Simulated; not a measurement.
# SrTiO3: symmetry broken, then relaxed and further scans, part 2 of 3

Aim: for SrTiO3, break the symmetry and see whether a relaxation comes back and disturb the structure and relax it again.

DFT PBE+U, scalar-relativistic, plane waves, PAW. The steps go on from the part before.

### Step 6. Changed: ecutwfc 700 eV, mixing.algorithm broyden, mixing.beta 0.5, mixing.ndim 4

Input file input.yaml:

```yaml
crystal:
  lattice:
    - [3.947104762, 0.0, 0.0]
    - [0.0, 3.947104762, 0.0]
    - [0.0, 0.0, 3.947104762]
  atoms:
    - { symbol: Sr, position: [-0.010114064, -0.0181158283, -0.0180181791] }
    - { symbol: Ti, position: [0.5632721257, 0.4997125846, 0.5194609738] }
    - { symbol: O, position: [-0.0139374521, 0.6081247119, 0.5685929998] }
    - { symbol: O, position: [0.5243685523, -0.069166379, 0.4162036995] }
    - { symbol: O, position: [0.4364108382, 0.4794449108, 0.0137605059] }
basis:
  ecutwfc: "700 eV"
kpoints:
  mp_grid: { grid: [6, 6, 6] }
hamiltonian:
  xc: pbe
  hubbard: { sites: [{ species: Ti, l: d, u_eff: 4.0 }] }
scf:
  occupations: { method: gaussian, width: 0.05 }
  mixing: { algorithm: broyden, beta: 0.5, ndim: 4 }
output:
  forces: true
  eigenvalues: true
  stress: true
relax:
  adjacent_minimum: "off"
  f_tol: 0.01
  max_steps: 80
```

On the command line:

```console
$ dft run input.yaml --threads 1 --pin off --max-ram 2560MiB --backend cpu --events-out ev --progress --plain --runs-dir out
```

The program printed:

```text
Warning: output.stress: scf.convergence.dr2_threshold = 1e-7 eV (the SCF's general default) is looser than the 5e-10 eV advised for a printed stress (1e-10 eV for each atom of the cell: 5). What an SCF threshold leaves in a stress goes as its square root, and in the free energy as the threshold itself, and one threshold admits the most on a small cell: of the crystals measured, under no hybrid functional and no lock of the moments, on runs that ended without the residual-converged pass, on stresses that held no estimate of that error, the worst erred by over 100 MPa in a component at 1e-7 eV an atom and by under 5 at 1e-10. Every solve of this run answers to scf.convergence.dr2_threshold, and the tensor of one is reported: a single SCF on the reported geometry and on this run's grids (its basis.xc_grid and basis.ecutrho_ratio typed), with scf.convergence.dr2_threshold at 5e-10 eV or tighter, prints it and tightens no other solve. Else set scf.convergence.dr2_threshold to 5e-10 eV or tighter. The threshold is an SCF's pass mark: one that does not reach it within its budget of iterations ends unconverged, or closes short of it on a stop that the run arms, and scf.convergence.dr2_threshold's page says what that costs each kind of run
Warning: RAYON_NUM_THREADS=1 ignored (pool sized by the plan → 1); use --threads N
Sr: projections on atomic orbitals take those of the free atom [Ar 3d10] 4s2 4p6 5s2, of charge +0.00 (hamiltonian.pseudopotentials.projection_atoms); the dataset's partial waves leave at most 2.8e-6 of an orbital's norm unspanned inside its sphere
Ti: projections on atomic orbitals take those of the free atom [Ne] 3s2 3p6 3d2 4s2, of charge +0.00 (hamiltonian.pseudopotentials.projection_atoms); the dataset's partial waves leave at most 4.1e-7 of an orbital's norm unspanned inside its sphere
O: projections on atomic orbitals take those of the free atom [He] 2s2 2p4, of charge +0.00 (hamiltonian.pseudopotentials.projection_atoms); the dataset's partial waves leave at most 1.9e-8 of an orbital's norm unspanned inside its sphere
Engine: dft, x86_64-unknown-linux-gnu
Pseudopotentials: kind: paw
Pseudopotential: Sr, paw, valence charge 10, recommended cutoff 420 eV (normal), Sr.paw
Pseudopotential: Ti, paw, valence charge 12, recommended cutoff 420 eV (normal), Ti.paw
Pseudopotential: O, paw, valence charge 6, recommended cutoff 420 eV (normal), O.paw
Functional definition: PBE
  parameter kappa = 0.804
  parameter beta = 0.06672455060314922
  exchange = pbe_x(kappa = kappa, mu = beta*pi^2/3)
  correlation = pbe_c(beta = beta)
Crystal: 5 atoms, lattice volume = 61.494 Å³
Basis set: ecut = 700 eV, 2553 PW (Γ), exchange–correlation on 72×72×72 points (8 copies of the dense FFT grid, shifted against one another)
Bands: 25, of which v1, the nominal top of the filled ones, is band 20 counted from 1 (19 counted from 0)
Symmetry: 1 space group operations
Space group: P1 (ITA 1), of the structure as read, at distance tolerance 3.9e-5 Å
k-points: 112 of 216 (time reversal used)
Non-local potential: Sr, projectors of the file, l = 0: 3, l = 1: 2, l = 2: 2
Non-local potential: Ti, projectors of the file, l = 0: 3, l = 1: 2, l = 2: 3, l = 3: 1
Non-local potential: O, projectors of the file, l = 0: 2, l = 1: 2, l = 2: 1
PAW form: soft (Blöchl's): semilocal exchange-correlation on the pseudo side does not see the compensation charge
PAW one-centre angular grid: Sr, 110 points (default); XC on 64 Gauss nodes
PAW one-centre angular grid: Ti, 590 points (default); XC on 64 Gauss nodes
PAW one-centre angular grid: O, 110 points (default); XC on 64 Gauss nodes
Initial density: superposition of atomic densities (chi_scale 0.1, normalization cell, long waves kept (reshape's long-wave potential 0.00 eV rms))
Initial wavefunctions: pseudopotential atomic-orbital guess
Functional: x = pbe(κ = 0.804, μ = 0.2195149727645171), c = pbe(β = 0.06672455060314922)
SCF iter   1: F=—  HF=-7749.474862 eV  |F-HF|=—  |Δ(HF+E_count)|=         —  Δρ=6.41e-2  dr2=3.03e0  ethr=3.10e-3  ⟨swp⟩=7.3  Hψ=15864  notcnv=0
preconditioner: auto → Resta (q_TF=auto, 2.540 Å⁻¹)  ε∞=4.9  [insulator: Δε(μ)=3.273 eV  Ē_g=13.124 eV  σ=0.050 eV  W_gap=1.00  n_scr=18 (ndim 4)  ℏωp=25.9 eV  f_vac=0.000  D(μ)=0.00/eV (n_scr^D=0)  ε∞_Penn≈4.9]
SCF iter   2: F=—  HF=-7748.957808 eV  |F-HF|=—  |Δ(HF+E_count)|=   5.17e-1  Δρ=3.81e-2  dr2=7.68e-1  ethr=3.10e-3  ⟨swp⟩=3.4  Hψ=6285  notcnv=0  defer=112  κ⁻¹=1.0e0(r=1)
SCF iter   3: F=—  HF=-7748.858221 eV  |F-HF|=—  |Δ(HF+E_count)|=   9.96e-2  Δρ=1.88e-2  dr2=2.71e-1  ethr=1.92e-3  ⟨swp⟩=2.0  Hψ=4125  notcnv=0  defer=112  κ⁻¹=1.2e-1(r=2)
SCF iter   4: F=—  HF=-7748.836827 eV  |F-HF|=—  |Δ(HF+E_count)|=   2.14e-2  Δρ=7.09e-3  dr2=2.05e-2  ethr=6.76e-4  ⟨swp⟩=2.9  Hψ=5037  notcnv=0  defer=112  κ⁻¹=5.0e-3(r=3)
SCF iter   5: F=—  HF=-7748.843026 eV  |F-HF|=—  |Δ(HF+E_count)|=   6.20e-3  Δρ=2.73e-3  dr2=3.83e-3  ethr=5.11e-5  ⟨swp⟩=2.3  Hψ=4645  notcnv=0  defer=112  κ⁻¹=2.8e-3(r=4)
SCF iter   6: F=—  HF=-7748.844404 eV  |F-HF|=—  |Δ(HF+E_count)|=   1.38e-3  Δρ=1.05e-3  dr2=5.24e-4  ethr=9.58e-6  ⟨swp⟩=2.5  Hψ=4092  notcnv=0  defer=112  κ⁻¹=3.1e-3(r=4)
SCF iter   7: F=—  HF=-7748.844735 eV  |F-HF|=—  |Δ(HF+E_count)|=   3.31e-4  Δρ=4.89e-4  dr2=1.09e-4  ethr=1.31e-6  ⟨swp⟩=2.7  Hψ=4929  notcnv=0  defer=112  κ⁻¹=5.8e-4(r=4)
SCF iter   8: F=—  HF=-7748.844847 eV  |F-HF|=—  |Δ(HF+E_count)|=   1.13e-4  Δρ=2.52e-4  dr2=2.97e-5  ethr=2.73e-7  ⟨swp⟩=2.3  Hψ=4150  notcnv=0  defer=112  κ⁻¹=1.3e-3(r=4)
SCF iter   9: F=—  HF=-7748.844870 eV  |F-HF|=—  |Δ(HF+E_count)|=   2.30e-5  Δρ=9.22e-5  dr2=4.52e-6  ethr=7.42e-8  ⟨swp⟩=2.0  Hψ=3835  notcnv=0  defer=112  κ⁻¹=2.2e-3(r=4)
SCF iter  10: F=-7748.844872 eV  HF=-7748.844872 eV  |F-HF|=4.46e-7  |Δ(HF+E_count)|=   1.28e-6  Δρ=3.87e-5  dr2=7.82e-7  ethr=6.25e-9  ⟨swp⟩=12.3  Hψ=13776  notcnv=0
SCF 1 converged in 10 iterations: F = -7748.844872 eV  dr2 = 7.82e-7
relax step   1: F+E_penalty+E_count = -7748.84487220 eV  Δ(F+E_penalty+E_count) = +0.000e0 eV  max|allowed force component| = 4.760e0 eV/Å  Δτ_max = 0.0000 Å  (10 SCF iters, dr2 threshold 2.50e-6 eV, accepted)
Initial density: handed on by an earlier stage of this run
Initial wavefunctions: those handed on with the density
iter 1 solved again at ethr=7.01e-4 eV; its pass at ethr=3.10e-3 eV (dr2=2.80e-1 eV) is discarded
SCF iter   1: F=—  HF=-7750.382732 eV  |F-HF|=—  |Δ(HF+E_count)|=         —  Δρ=2.56e-2  dr2=2.82e-1  ethr=7.01e-4  ⟨swp⟩=1.0  Hψ=16244  notcnv=0  defer=84
preconditioner: auto → Resta (q_TF=auto, 2.540 Å⁻¹)  ε∞=5.3  [insulator: Δε(μ)=3.182 eV  Ē_g=12.466 eV  σ=0.050 eV  W_gap=1.00  n_scr=18 (ndim 4)  ℏωp=25.9 eV  f_vac=0.001  D(μ)=0.00/eV (n_scr^D=0)  ε∞_Penn≈5.3]
SCF iter   2: F=—  HF=-7750.346930 eV  |F-HF|=—  |Δ(HF+E_count)|=   3.58e-2  Δρ=1.33e-2  dr2=6.62e-2  ethr=7.01e-4  ⟨swp⟩=2.0  Hψ=4118  notcnv=0  defer=85  κ⁻¹=1.0e0(r=1)
SCF iter   3: F=—  HF=-7750.342249 eV  |F-HF|=—  |Δ(HF+E_count)|=   4.68e-3  Δρ=7.01e-3  dr2=2.08e-2  ethr=1.65e-4  ⟨swp⟩=2.5  Hψ=4667  notcnv=0  defer=111  κ⁻¹=1.1e-1(r=2)
SCF iter   4: F=—  HF=-7750.341555 eV  |F-HF|=—  |Δ(HF+E_count)|=   6.95e-4  Δρ=1.64e-3  dr2=1.36e-3  ethr=5.20e-5  ⟨swp⟩=2.0  Hψ=4648  notcnv=0  defer=112  κ⁻¹=7.7e-3(r=3)
SCF iter   5: F=—  HF=-7750.341638 eV  |F-HF|=—  |Δ(HF+E_count)|=   8.33e-5  Δρ=8.13e-4  dr2=3.29e-4  ethr=3.40e-6  ⟨swp⟩=2.5  Hψ=4482  notcnv=0  defer=112  κ⁻¹=1.9e-3(r=4)
SCF iter   6: F=—  HF=-7750.341695 eV  |F-HF|=—  |Δ(HF+E_count)|=   5.70e-5  Δρ=2.69e-4  dr2=2.61e-5  ethr=2.50e-7  ⟨swp⟩=9.7  Hψ=16047  notcnv=0  κ⁻¹=4.1e-3(r=4)
SCF iter   7: F=—  HF=-7750.341706 eV  |F-HF|=—  |Δ(HF+E_count)|=   1.14e-5  Δρ=1.55e-4  dr2=8.19e-6  ethr=6.53e-8  ⟨swp⟩=5.1  Hψ=11137  notcnv=0  κ⁻¹=2.8e-4(r=4)
SCF iter   8: F=-7750.341713 eV  HF=-7750.341713 eV  |F-HF|=2.82e-7  |Δ(HF+E_count)|=   6.85e-6  Δρ=4.01e-5  dr2=7.00e-7  ethr=2.05e-8  ⟨swp⟩=5.2  Hψ=11328  notcnv=0
SCF 2 converged in 8 iterations: F = -7750.341713 eV  dr2 = 7.00e-7
relax step   2: F+E_penalty+E_count = -7750.34171345 eV  Δ(F+E_penalty+E_count) = -1.497e0 eV  max|allowed force component| = 1.879e0 eV/Å  Δτ_max = 0.1977 Å  (8 SCF iters, dr2 threshold 1.00e-4 eV, accepted)
iter 1 solved again at ethr=3.70e-4 eV; its pass at ethr=3.10e-3 eV (dr2=1.48e-1 eV) is discarded
SCF iter   1: F=—  HF=-7750.938441 eV  |F-HF|=—  |Δ(HF+E_count)|=         —  Δρ=1.65e-2  dr2=1.51e-1  ethr=3.70e-4  ⟨swp⟩=1.2  Hψ=14272  notcnv=0  defer=104
preconditioner: auto → Resta (q_TF=auto, 2.540 Å⁻¹)  ε∞=5.4  [insulator: Δε(μ)=2.667 eV  Ē_g=12.376 eV  σ=0.050 eV  W_gap=1.00  n_scr=18 (ndim 4)  ℏωp=25.9 eV  f_vac=0.000  D(μ)=0.00/eV (n_scr^D=0)  ε∞_Penn≈5.4]
SCF iter   2: F=—  HF=-7750.916830 eV  |F-HF|=—  |Δ(HF+E_count)|=   2.16e-2  Δρ=9.21e-3  dr2=4.75e-2  ethr=3.70e-4  ⟨swp⟩=2.1  Hψ=4095  notcnv=0  defer=104  κ⁻¹=1.0e0(r=1)
SCF iter   3: F=—  HF=-7750.910895 eV  |F-HF|=—  |Δ(HF+E_count)|=   5.94e-3  Δρ=4.78e-3  dr2=1.49e-2  ethr=1.19e-4  ⟨swp⟩=2.2  Hψ=4236  notcnv=0  defer=112  κ⁻¹=2.5e-1(r=2)
SCF iter   4: F=—  HF=-7750.908876 eV  |F-HF|=—  |Δ(HF+E_count)|=   2.02e-3  Δρ=1.31e-3  dr2=9.08e-4  ethr=3.73e-5  ⟨swp⟩=2.0  Hψ=4459  notcnv=0  defer=112  κ⁻¹=9.5e-3(r=3)
SCF iter   5: F=—  HF=-7750.908973 eV  |F-HF|=—  |Δ(HF+E_count)|=   9.75e-5  Δρ=4.74e-4  dr2=1.04e-4  ethr=2.27e-6  ⟨swp⟩=2.7  Hψ=4862  notcnv=0  defer=112  κ⁻¹=1.9e-3(r=4)
SCF iter   6: F=—  HF=-7750.909019 eV  |F-HF|=—  |Δ(HF+E_count)|=   4.58e-5  Δρ=2.15e-4  dr2=1.66e-5  ethr=2.50e-7  ⟨swp⟩=9.5  Hψ=14350  notcnv=0  κ⁻¹=1.4e-3(r=4)
SCF iter   7: F=-7750.909036 eV  HF=-7750.909033 eV  |F-HF|=3.05e-6  |Δ(HF+E_count)|=   1.37e-5  Δρ=9.74e-5  dr2=3.73e-6  ethr=4.14e-8  ⟨swp⟩=5.3  Hψ=11539  notcnv=0
SCF 3 converged in 7 iterations: F = -7750.909036 eV  dr2 = 3.73e-6
relax step   3: F+E_penalty+E_count = -7750.90903605 eV  Δ(F+E_penalty+E_count) = -5.673e-1 eV  max|allowed force component| = 6.833e-1 eV/Å  Δτ_max = 0.2000 Å  (7 SCF iters, dr2 threshold 1.00e-4 eV, accepted)
SCF iter   1: F=—  HF=-7751.057250 eV  |F-HF|=—  |Δ(HF+E_count)|=         —  Δρ=1.50e-2  dr2=1.10e-1  ethr=2.42e-3  ⟨swp⟩=6.0  Hψ=10295  notcnv=0  defer=28
preconditioner: auto → Resta (q_TF=auto, 2.540 Å⁻¹)  ε∞=5.5  [insulator: Δε(μ)=2.392 eV  Ē_g=12.232 eV  σ=0.050 eV  W_gap=1.00  n_scr=18 (ndim 4)  ℏωp=25.9 eV  f_vac=0.000  D(μ)=0.00/eV (n_scr^D=0)  ε∞_Penn≈5.5]
SCF iter   2: F=—  HF=-7751.038743 eV  |F-HF|=—  |Δ(HF+E_count)|=   1.85e-2  Δρ=8.24e-3  dr2=3.46e-2  ethr=2.76e-4  ⟨swp⟩=2.0  Hψ=4146  notcnv=0  defer=112  κ⁻¹=1.0e0(r=1)
SCF iter   3: F=—  HF=-7751.033143 eV  |F-HF|=—  |Δ(HF+E_count)|=   5.60e-3  Δρ=3.39e-3  dr2=7.07e-3  ethr=8.64e-5  ⟨swp⟩=2.0  Hψ=4087  notcnv=0  defer=112  κ⁻¹=4.0e-1(r=2)
SCF iter   4: F=—  HF=-7751.032283 eV  |F-HF|=—  |Δ(HF+E_count)|=   8.60e-4  Δρ=1.11e-3  dr2=6.08e-4  ethr=1.77e-5  ⟨swp⟩=2.0  Hψ=4093  notcnv=0  defer=112  κ⁻¹=9.7e-3(r=3)
SCF iter   5: F=—  HF=-7751.032368 eV  |F-HF|=—  |Δ(HF+E_count)|=   8.47e-5  Δρ=3.44e-4  dr2=5.20e-5  ethr=1.54e-7  ⟨swp⟩=9.8  Hψ=16389  notcnv=0  κ⁻¹=8.1e-4(r=4)
SCF iter   6: F=—  HF=-7751.032388 eV  |F-HF|=—  |Δ(HF+E_count)|=   2.04e-5  Δρ=1.34e-4  dr2=7.07e-6  ethr=1.30e-7  ⟨swp⟩=6.9  Hψ=12412  notcnv=0  κ⁻¹=1.4e-3(r=4)
SCF iter   7: F=-7751.032394 eV  HF=-7751.032393 eV  |F-HF|=1.11e-6  |Δ(HF+E_count)|=   4.23e-6  Δρ=6.72e-5  dr2=1.44e-6  ethr=1.77e-8  ⟨swp⟩=5.1  Hψ=10491  notcnv=0
SCF 4 converged in 7 iterations: F = -7751.032394 eV  dr2 = 1.44e-6
relax step   4: F+E_penalty+E_count = -7751.03239369 eV  Δ(F+E_penalty+E_count) = -1.234e-1 eV  max|allowed force component| = 1.791e-2 eV/Å  Δτ_max = 0.1520 Å  (7 SCF iters, dr2 threshold 6.17e-5 eV, accepted)
iter 1 solved again at ethr=3.60e-9 eV; its pass at ethr=3.10e-3 eV (dr2=1.44e-6 eV) is discarded
SCF iter   1: F=—  HF=-7751.032393 eV  |F-HF|=—  |Δ(HF+E_count)|=         —  Δρ=6.72e-5  dr2=1.44e-6  ethr=3.60e-9  ⟨swp⟩=1.0  Hψ=8289  notcnv=0
preconditioner: auto → Resta (q_TF=auto, 2.540 Å⁻¹)  ε∞=5.6  [insulator: Δε(μ)=2.303 eV  Ē_g=12.127 eV  σ=0.050 eV  W_gap=1.00  n_scr=18 (ndim 4)  ℏωp=25.9 eV  f_vac=0.000  D(μ)=0.00/eV (n_scr^D=0)  ε∞_Penn≈5.6]
SCF iter   2: F=—  HF=-7751.032393 eV  |F-HF|=—  |Δ(HF+E_count)|=   7.72e-7  Δρ=3.83e-5  dr2=5.46e-7  ethr=3.60e-9  ⟨swp⟩=2.3  Hψ=3832  notcnv=0  κ⁻¹=1.0e0(r=1)
SCF iter   3: F=—  HF=-7751.032394 eV  |F-HF|=—  |Δ(HF+E_count)|=   4.89e-7  Δρ=1.59e-5  dr2=1.36e-7  ethr=1.37e-9  ⟨swp⟩=2.4  Hψ=4017  notcnv=0  κ⁻¹=3.9e-1(r=2)
SCF iter   4: F=-7751.032394 eV  HF=-7751.032394 eV  |F-HF|=1.55e-9  |Δ(HF+E_count)|=   1.35e-7  Δρ=5.78e-6  dr2=1.52e-8  ethr=2.50e-10  ⟨swp⟩=5.8  Hψ=10929  notcnv=0
SCF 5 converged in 4 iterations: F = -7751.032394 eV  dr2 = 1.52e-8
relax step   5: F+E_penalty+E_count = -7751.03239398 eV  Δ(F+E_penalty+E_count) = -2.897e-7 eV  max|allowed force component| = 1.779e-2 eV/Å  Δτ_max = 0.0000 Å  (4 SCF iters, accepted)
SCF iter   1: F=—  HF=-7751.032754 eV  |F-HF|=—  |Δ(HF+E_count)|=         —  Δρ=1.35e-3  dr2=7.54e-4  ethr=1.74e-5  ⟨swp⟩=2.5  Hψ=7157  notcnv=0  defer=112
preconditioner: auto → Resta (q_TF=auto, 2.540 Å⁻¹)  ε∞=5.6  [insulator: Δε(μ)=2.298 eV  Ē_g=12.127 eV  σ=0.050 eV  W_gap=1.00  n_scr=18 (ndim 4)  ℏωp=25.9 eV  f_vac=0.000  D(μ)=0.00/eV (n_scr^D=0)  ε∞_Penn≈5.6]
SCF iter   2: F=—  HF=-7751.032626 eV  |F-HF|=—  |Δ(HF+E_count)|=   1.28e-4  Δρ=7.46e-4  dr2=2.64e-4  ethr=1.88e-6  ⟨swp⟩=1.0  Hψ=3700  notcnv=0  defer=112  κ⁻¹=1.0e0(r=1)
SCF iter   3: F=—  HF=-7751.032567 eV  |F-HF|=—  |Δ(HF+E_count)|=   5.91e-5  Δρ=1.66e-4  dr2=1.12e-5  ethr=6.60e-7  ⟨swp⟩=2.1  Hψ=4201  notcnv=0  defer=112  κ⁻¹=3.0e-2(r=2)
SCF iter   4: F=—  HF=-7751.032564 eV  |F-HF|=—  |Δ(HF+E_count)|=   2.59e-6  Δρ=8.58e-5  dr2=3.20e-6  ethr=2.80e-8  ⟨swp⟩=2.7  Hψ=4752  notcnv=0  defer=112  κ⁻¹=1.3e-2(r=3)
SCF iter   5: F=—  HF=-7751.032565 eV  |F-HF|=—  |Δ(HF+E_count)|=   5.76e-7  Δρ=2.57e-5  dr2=3.12e-7  ethr=7.99e-9  ⟨swp⟩=2.4  Hψ=4171  notcnv=0  defer=112  κ⁻¹=9.6e-4(r=4)
SCF iter   6: F=-7751.032565 eV  HF=-7751.032565 eV  |F-HF|=3.10e-8  |Δ(HF+E_count)|=   1.56e-7  Δρ=1.23e-5  dr2=3.60e-8  ethr=2.50e-10  ⟨swp⟩=10.8  Hψ=12742  notcnv=0
SCF 6 converged in 6 iterations: F = -7751.032565 eV  dr2 = 3.60e-8
relax step   6: F+E_penalty+E_count = -7751.03256513 eV  Δ(F+E_penalty+E_count) = -1.711e-4 eV  max|allowed force component| = 1.183e-3 eV/Å  Δτ_max = 0.0101 Å  (6 SCF iters, accepted)
SCF converged after 6 iterations
Stability not checked: this state was not tested for a lower state beside it, because the mixer in use, unlike msr1, does not test its closes by its own steps (another_mixer; see scf.mixing.algorithm and scf.lower_state_search)
Free energy (F): -7751.032565 eV
Harris-Foulkes:  -7751.032565 eV  (|F-HF|=3.10e-8)
Internal energy: -7751.032565 eV  (E = F + TS)
E sigma→0 (E₀):  -7751.032565 eV
Fermi energy:    10.873545 eV
--- Per-component energies (eV) ---
  E_band       = -225.075259
  E_kinetic    = 1044.542967
  E_local      = -2418.587413  (includes V_loc(G=0)·N_el)
  E_nonlocal   = 346.625102
  E_hartree    = 842.085330
  E_xc         = -495.982447
  E_vxc        = -571.548226  (∫ρ·V_xc dr)
  E_hubbard    = 3.359496  (on-site DFT+U / exact-exchange correction)
  E_vhub       = 2.324071  (the Hubbard potential's part of the band-sum identity)
  E_paw        = -4212.622668  (= ΣΔE_a)
  E_vpaw       = -312.603341  (= ΣTr[D̂ρ^β])
  E_aug_tail   = 0.000789  (compensation charges beyond the density's cutoff)
  E_ewald      = -2860.453722
  E_smearing   = -0.000000  (= −TS)
  E_closure    = -0.000000  (closes the sum)
  Σ components = -7751.032565   (vs F -7751.032565, Δ=0.00e0)
--- Forces (eV/Å), atoms counted from 1 ---
  atom   1  Sr    -0.00061413    -0.00030154     0.00079939
  atom   2  Ti    -0.00083488    -0.00043967     0.00058648
  atom   3  O      0.00020781     0.00013912    -0.00065758
  atom   4  O     -0.00001078     0.00033012    -0.00042703
  atom   5  O      0.00116604     0.00022544    -0.00021179
  max |Σ_I F_I| component: 8.95e-5 eV/Å
--- Stress (GPa, compression-positive) ---
        0.007929       0.000410      -0.000772
        0.000410       0.006098      -0.000391
       -0.000772      -0.000391       0.007613
  P = ⅓ Tr σ = 0.0072 GPa (0.072 kbar)
--- Band table (eV; the first three rows and the last of 112) ---
  k-point 0: bands = ["-47.9131", "-24.0992", "-24.0992", "-24.0992", "-23.1431", "-7.6475", "-6.5705", "-6.5704", "-5.1314", "-5.1314", "-5.1313", "6.8087", "6.8087", "6.8087", "8.5888", "8.5888", "8.5891", "9.2981", "9.2982", "9.2982", "12.0219", "12.0221", "12.0222", "13.5726", "13.5727"]
  k-point 1: bands = ["-47.9129", "-24.1142", "-24.0986", "-24.0986", "-23.1358", "-7.6572", "-6.5954", "-6.5626", "-5.1194", "-5.1194", "-4.9647", "6.4666", "6.8081", "6.8081", "8.3173", "8.3175", "8.3711", "8.5839", "9.1648", "9.1648", "12.0548", "12.4748", "12.4749", "13.5865", "14.2864"]
  k-point 2: bands = ["-47.9120", "-24.1441", "-24.0975", "-24.0975", "-23.1214", "-7.7427", "-6.5468", "-6.5047", "-5.0954", "-5.0954", "-4.6965", "5.7699", "6.8181", "6.8182", "7.6277", "7.8284", "7.8286", "7.9891", "8.9933", "8.9934", "12.1225", "13.2486", "13.2487", "13.6051", "15.2912"]
  k-point 111: bands = ["-47.9104", "-24.1462", "-24.1462", "-24.1462", "-23.0907", "-6.3792", "-6.3791", "-6.3791", "-5.3496", "-5.3495", "-5.3495", "4.9570", "5.6399", "5.6400", "6.2542", "6.2543", "6.2544", "9.7250", "9.7250", "9.7251", "14.1226", "14.1227", "14.1228", "16.4780", "16.4782"]
Occupation matrices written to <dir>
--- Relaxed structure (6 steps of the walk, 6 accepted, 0 SCFs on fresh bases) ---
  F+E_penalty+E_count = -7751.03256513 eV   max|allowed force component| = 1.183e-3 eV/Å
  atoms:
    - { symbol: Sr, position: [0.0006176073032291313, 0.00031076768262639783, -0.0005989608472245874] }
    - { symbol: Ti, position: [0.5006116734156922, 0.5003102363767422, 0.4994235934858837] }
    - { symbol: O, position: [-0.0003776938595820604, 0.49979017423022176, 0.5004165993939382] }
    - { symbol: O, position: [0.49962149072614187, -0.000194713965942696, 0.5003984034686629] }
    - { symbol: O, position: [0.49952692251451886, 0.49978353567635236, 0.0003603643987398013] }
```

Wall time 2.9 min (1 thread of Intel Xeon Platinum 8488C (Sapphire Rapids), shared host); peak memory 0.77 GiB.

```tsv
run	ending	energy change	pressure (GPa)	gap (eV)	force (eV/Å)	cycles	time
step 5	converged	0	0.0	2.30	0.00	-	97 s
variant	converged	-3.8 meV/atom	0.0	2.30	0.00	-	2.9 min
```

Changing the cutoff and mixing moves the energy by -3.8 meV/atom. More plane waves (700 against 420 eV) lower the energy, so the reference carries about that much basis error. Cost: 2.9 min against 97 s.

### Step 7. The disturbance

Atom 5 moved 0.06 Å. Displacements in the unstrained cell, with the mean shift removed:

```tsv
atom	ux (Å)	uy (Å)	uz (Å)
Sr1	-0.002	-0.004	-0.011
Ti2	-0.002	-0.004	-0.011
O3	-0.002	-0.004	-0.011
O4	-0.002	-0.004	-0.011
O5	0.007	0.017	0.045
```

### Step 8. The disturbed cell, one point

Input file input.yaml:

```yaml
crystal:
  lattice:
    - [3.947104762, 0.0, 0.0]
    - [0.0, 3.947104762, 0.0]
    - [0.0, 0.0, 3.947104762]
  atoms:
    - { symbol: Sr, position: [-0.0004294707, -0.0010491792, -0.0028209241] }
    - { symbol: Ti, position: [0.4995705293, 0.4989508208, 0.4971790759] }
    - { symbol: O, position: [-0.0004294707, 0.4989508208, 0.4971790759] }
    - { symbol: O, position: [0.4995705293, -0.0010491792, 0.4971790759] }
    - { symbol: O, position: [0.501717883, 0.5041967167, 0.0112836963] }
basis:
  ecutwfc: 420
kpoints:
  mp_grid: { grid: [6, 6, 6] }
hamiltonian:
  xc: pbe
  hubbard: { sites: [{ species: Ti, l: d, u_eff: 4.0 }] }
scf:
  occupations: { method: gaussian, width: 0.05 }
output:
  forces: true
  stress: true
  eigenvalues: true
```

On the command line:

```console
$ dft run input.yaml --threads 1 --pin off --max-ram 2560MiB --backend cpu --events-out ev --progress --plain --runs-dir out
```

The program printed (excerpt; [...] marks lines left out):

```text
Warning: RAYON_NUM_THREADS=1 ignored (pool sized by the plan → 1); use --threads N
Sr: projections on atomic orbitals take those of the free atom [Ar 3d10] 4s2 4p6 5s2, of charge +0.00 (hamiltonian.pseudopotentials.projection_atoms); the dataset's partial waves leave at most 2.8e-6 of an orbital's norm unspanned inside its sphere
[...]
  atom   3  O      0.04255844    -0.01847184     0.27802813
  atom   4  O     -0.00756620     0.10398126     0.27819320
  atom   5  O     -0.03400400    -0.08303903    -0.60344468
[...]
--- Stress (GPa, compression-positive) ---
        0.173665       0.000217       0.011716
        0.000217       0.174702       0.028649
        0.011716       0.028649       0.541471
  P = ⅓ Tr σ = 0.2966 GPa (2.966 kbar)
--- Band table (eV; the first three rows and the last of 112) ---
[... band rows left out ...]
[...]
Occupation matrices written to <dir>
```

Wall time 19 s (1 thread of Intel Xeon Platinum 8488C (Sapphire Rapids), shared host); peak memory 0.61 GiB.

[end of part 2 of 3]
